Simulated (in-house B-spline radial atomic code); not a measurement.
# Mn²³⁺: ionisation energy by several methods

How far do functionals differ on the ionisation energy of Mn²³⁺? Each run solves Mn²³⁺ and then the next ion (1s1).

Program: in-house B-spline radial atomic code version 1. Level of theory: scalar-relativistic (X2C), several functionals, spin-polarised; spherical all-electron atom at the radial basis limit. These are calculated values, not measurements, unless marked.

**1. Starting point**

- element: manganese (Z = 25)
- charge: +23
- electrons: 2
- configuration: 1s2
- nucleus: Fermi, rms radius 3.706 fm

Where spins are not typed, each open shell is filled with up spins first.

**2. revTPSS**

Settings, as recorded:

```ini
Z = 25
electrons = 2.0
configuration = 1s2
hamiltonian = x2c
method = revtpss,revtpss
spin_polarised = True
nucleus = fermi
rms_radius = 3.7057
mass_number = 55
atomic_mass = 54.93804304
speed_of_light = 137.035999084
```

The program writes no log. Results of the run, from its result record (rounded, main fields):

```text
{
  "status": "converged",
  "scf [iteration, energy, orbital gradient]": [
    [1, -614.546826901, 0.0647],
    [2, -614.547609712, 0.000328],
    [3, -614.547609766, 0.000161],
    [4, -614.547609779, 7.86e-05],
    [5, -614.547609783, 1.89e-06],
    [6, -614.547609783, 4.48e-08]
  ],
  "energy [hartree]": {"total": -614.547609783, "kinetic": 624.87838723, "nuclear": -1255.0424207, "coulomb": 31.3696587518, "xc": -15.7532350614},
  "orbitals [hartree, bohr; up spins, the down spins are equal]": [
    ["name", "occ", "eps", "<r>", "<r^2>", "<1/r>", "r_max"],
    ["1s up", 1.0, -294.11026, 0.059967, 0.0048319, 25.421, 0.039401]
  ],
  "sum_r [bohr^k]": {"-1": 50.8412, "1": 0.1199339, "2": 0.009663794},
  "radius_at_0.001 [bohr]": 0.327,
  "radius_enclosing [bohr]": {"0.5": 0.05254, "0.9": 0.1057, "0.99": 0.1681},
  "slater [hartree]": {"F0(1s up,1s up)": 15.685, "F0(1s up,1s down)": 15.685, "F0(1s down,1s down)": 15.685},
  "ionisation_energy [hartree]": 299.397475
}
```

Wall time 0.13 s (1 thread, shared host).

The run also solves the next ion with the same method; the record keeps the difference, ionisation_energy. radius_at_0.001 is where the density falls to 0.001 electrons per bohr³. Meta-GGA runs start from a PBE run whose iterations are not counted.

Radial density 4πr²n(r) and radial functions P(r) = rR(r):

| r (bohr) | 4πr²n | 1s down |
| --- | --- | --- |
| 0.00232 | 0.7424 | 0.6093 |
| 0.00295 | 1.133 | 0.7527 |
| 0.00373 | 1.700 | 0.9219 |
| 0.00473 | 2.538 | 1.1265 |
| 0.00600 | 3.746 | 1.3686 |
| 0.00760 | 5.430 | 1.6477 |
| 0.00964 | 7.730 | 1.9660 |
| 0.0122 | 10.69 | 2.3123 |
| 0.0155 | 14.39 | 2.6819 |
| 0.0196 | 18.46 | 3.0379 |
| 0.0249 | 22.55 | 3.3579 |
| 0.0315 | 25.66 | 3.5822 |
| 0.0399 | 26.83 | 3.6626 |
| 0.0506 | 25.14 | 3.5453 |
| 0.0642 | 20.47 | 3.1996 |
| 0.0813 | 14.01 | 2.6470 |
| 0.103 | 7.675 | 1.9589 |
| 0.131 | 3.121 | 1.2492 |
| 0.166 | 0.8988 | 0.6704 |
| 0.210 | 0.1669 | 0.2889 |

On the record's full grid the radial density has clear maxima near r = 0.040 bohr.

X-ray form factor of the spherical density:

| sinθ/λ (1/Å) | f (electrons) |
| --- | --- |
| 0 | 2.000 |
| 0.1 | 1.999 |
| 0.2 | 1.997 |
| 0.3 | 1.994 |
| 0.4 | 1.989 |
| 0.6 | 1.975 |
| 0.8 | 1.955 |
| 1 | 1.931 |
| 1.4 | 1.868 |
| 1.8 | 1.788 |
| 2.5 | 1.621 |
| 4 | 1.216 |
| 6 | 0.752 |

**3. r2SCAN0**

Changes to the settings of step 2:

```diff
@@ -4,3 +4,3 @@
 hamiltonian = x2c
-method = revtpss,revtpss
+method = r2scan0
 spin_polarised = True
```

Results of the run:

```text
{
  "status": "converged",
  "scf [iteration, energy, orbital gradient]": [
    [1, -614.541042801, 0.0603],
    [2, -614.54182263, 0.000458],
    [3, -614.541822669, 0.000232],
    [4, -614.541822679, 0.000118],
    [5, -614.541822682, 1.58e-06],
    [6, -614.541822682, 7.82e-09]
  ],
  "energy [hartree]": {"total": -614.541822682, "kinetic": 624.878389252, "nuclear": -1255.04257027, "coulomb": 31.3697373811, "exact_exchange": -3.92121717264, "xc": -11.8261618758},
  "orbitals [hartree, bohr; up spins, the down spins are equal]": [
    ["name", "occ", "eps", "<r>"],
    ["1s up", 1.0, -295.54146, 0.059964]
  ],
  "sum_r [bohr^k]": {"-1": 50.84119, "1": 0.1199277, "2": 0.009661359},
  "ionisation_energy [hartree]": 299.391991
}
```

Wall time 0.22 s (1 thread, shared host).

**4. BP86**

Changes to the settings of step 3:

```diff
@@ -4,3 +4,3 @@
 hamiltonian = x2c
-method = r2scan0
+method = b88,p86
 spin_polarised = True
```

Results of the run:

```text
{
  "status": "converged",
  "scf [iteration, energy, orbital gradient]": [
    [1, -614.118984974, 0.762],
    [2, -614.5616107, 0.0214],
    [3, -614.561758108, 0.0105],
    [4, -614.561793311, 0.00511],
    [5, -614.561804327, 0.000115],
    [6, -614.561804333, 1.4e-08]
  ],
  "energy [hartree]": {"total": -614.561804333, "kinetic": 624.941541869, "nuclear": -1255.09962406, "coulomb": 31.3600256782, "xc": -15.7637478176},
  "orbitals [hartree, bohr; up spins, the down spins are equal]": [
    ["name", "occ", "eps", "<r>"],
    ["1s up", 1.0, -293.68137, 0.059994]
  ],
  "sum_r [bohr^k]": {"-1": 50.84458, "1": 0.1199887, "2": 0.009675741},
  "ionisation_energy [hartree]": 299.433088
}
```

Wall time 0.05 s (1 thread, shared host).

**5. fractional-occupation HF**

Changes to the settings of step 4:

```diff
@@ -4,3 +4,3 @@
 hamiltonian = x2c
-method = b88,p86
+method = hf,
 spin_polarised = True
```

Results of the run:

```text
{
  "status": "converged",
  "scf [iteration, energy, orbital gradient]": [
    [1, -614.046864422, 0.767],
    [2, -614.479519859, 0.00797],
    [3, -614.479536205, 0.00404],
    [4, -614.479540381, 0.00204],
    [5, -614.479541815, 3.03e-05],
    [6, -614.479541815, 1.38e-07]
  ],
  "energy [hartree]": {"total": -614.479541815, "kinetic": 624.832079741, "nuclear": -1254.99942645, "coulomb": 31.3756097958, "exact_exchange": -15.6878048979},
  "orbitals [hartree, bohr; up spins, the down spins are equal]": [
    ["name", "occ", "eps", "<r>"],
    ["1s up", 1.0, -299.39587, 0.059944]
  ],
  "sum_r [bohr^k]": {"-1": 50.83893, "1": 0.1198887, "2": 0.009651902},
  "ionisation_energy [hartree]": 299.336788
}
```

Wall time 0.06 s (1 thread, shared host).

**6. RPBE**

Changes to the settings of step 5:

```diff
@@ -4,3 +4,3 @@
 hamiltonian = x2c
-method = hf,
+method = rpbe,pbe
 spin_polarised = True
```

Results of the run:

```text
{
  "status": "converged",
  "scf [iteration, energy, orbital gradient]": [
    [1, -614.071490739, 0.771],
    [2, -614.514137117, 0.0242],
    [3, -614.5142928, 0.0118],
    [4, -614.514329888, 0.00575],
    [5, -614.514341475, 0.000142],
    [6, -614.514341481, 2.04e-08]
  ],
  "energy [hartree]": {"total": -614.514341481, "kinetic": 624.902492134, "nuclear": -1255.05892272, "coulomb": 31.3575577026, "xc": -15.7154685942},
  "orbitals [hartree, bohr; up spins, the down spins are equal]": [
    ["name", "occ", "eps", "<r>"],
    ["1s up", 1.0, -293.64039, 0.060004]
  ],
  "sum_r [bohr^k]": {"-1": 50.84292, "1": 0.1200073, "2": 0.009680445},
  "ionisation_energy [hartree]": 299.37643
}
```

Wall time 0.05 s (1 thread, shared host).

**7. TPSSh**

Changes to the settings of step 6:

```diff
@@ -4,3 +4,3 @@
 hamiltonian = x2c
-method = rpbe,pbe
+method = tpssh
 spin_polarised = True
```

Results of the run:

```text
{
  "status": "converged",
  "scf [iteration, energy, orbital gradient]": [
    [1, -614.545112576, 0.0606],
    [2, -614.545852582, 0.000289],
    [3, -614.545852621, 0.000142],
    [4, -614.54585263, 6.93e-05],
    [5, -614.545852633, 1.51e-06],
    [6, -614.545852633, 3.92e-08]
  ],
  "energy [hartree]": {"total": -614.545852633, "kinetic": 624.878522803, "nuclear": -1255.04240369, "coulomb": 31.3694463674, "exact_exchange": -1.56847231837, "xc": -14.1829457933},
  "orbitals [hartree, bohr; up spins, the down spins are equal]": [
    ["name", "occ", "eps", "<r>"],
    ["1s up", 1.0, -294.56823, 0.059968]
  ],
  "sum_r [bohr^k]": {"-1": 50.8412, "1": 0.1199367, "2": 0.00966459},
  "ionisation_energy [hartree]": 299.395739
}
```

Wall time 0.09 s (1 thread, shared host).

**8. exchange-only LDA**

Changes to the settings of step 7:

```diff
@@ -4,3 +4,3 @@
 hamiltonian = x2c
-method = tpssh
+method = lda,
 spin_polarised = True
```

Results of the run:

```text
{
  "status": "converged",
  "scf [iteration, energy, orbital gradient]": [
    [1, -611.887252224, 0.707],
    [2, -612.270431048, 0.0193],
    [3, -612.270552295, 0.00943],
    [4, -612.270581285, 0.00461],
    [5, -612.270590388, 0.000102],
    [6, -612.270590393, 3.12e-09]
  ],
  "energy [hartree]": {"total": -612.270590393, "kinetic": 622.573992588, "nuclear": -1252.70102314, "coulomb": 31.3013995475, "xc": -13.4449593896},
  "orbitals [hartree, bohr; up spins, the down spins are equal]": [
    ["name", "occ", "eps", "<r>"],
    ["1s up", 1.0, -292.72542, 0.060104]
  ],
  "sum_r [bohr^k]": {"-1": 50.74512, "1": 0.1202071, "2": 0.009709742},
  "ionisation_energy [hartree]": 298.250846
}
```

Wall time 0.04 s (1 thread, shared host).

**9. Results**

| method | rung | total energy (hartree) | ΔSCF (eV) | −ε highest (eV) | ΔSCF less tabulated (eV) |
| --- | --- | --- | --- | --- | --- |
| exchange-only LDA | LDA | -612.2706 | 8115.82 | 7965.46 (1s up) | -24.97 |
| BP86 | GGA | -614.5618 | 8147.99 | 7991.48 (1s up) | +7.20 |
| RPBE | GGA | -614.5143 | 8146.45 | 7990.36 (1s up) | +5.66 |
| revTPSS | meta-GGA | -614.5476 | 8147.02 | 8003.15 (1s up) | +6.23 |
| r2SCAN0 | global hybrid | -614.5418 | 8146.87 | 8042.09 (1s up) | +6.08 |
| TPSSh | global hybrid | -614.5459 | 8146.97 | 8015.61 (1s up) | +6.19 |
| fractional-occupation HF | Hartree-Fock | -614.4795 | 8145.37 | 8146.98 (1s up) | +4.58 |

Tables give 8140.79 ± 0.0014 eV (tabulated theoretical; NIST Atomic Spectra Database) for the ionisation energy. fractional-occupation HF misses by +4.58 eV, the least, and exchange-only LDA by -24.97 eV (0.31 %), the most. Mean absolute error by rung (exchange-only levels left out): GGA 6.43 eV, meta-GGA 6.23 eV, global hybrid 6.14 eV. Relativistic terms that these runs lack can be as large as the gaps between close methods, so the nearest may be so by luck.

Cost against accuracy (CPU time on one thread of a shared host; * marks runs that also wrote radial tables):

| method | CPU time | miss (eV) |
| --- | --- | --- |
| exchange-only LDA | 0.04 s | -24.97 |
| BP86 | 0.05 s | +7.20 |
| RPBE | 0.05 s | +5.66 |
| fractional-occupation HF | 0.06 s | +4.58 |
| TPSSh | 0.09 s | +6.19 |
| revTPSS* | 0.13 s | +6.23 |
| r2SCAN0 | 0.22 s | +6.08 |
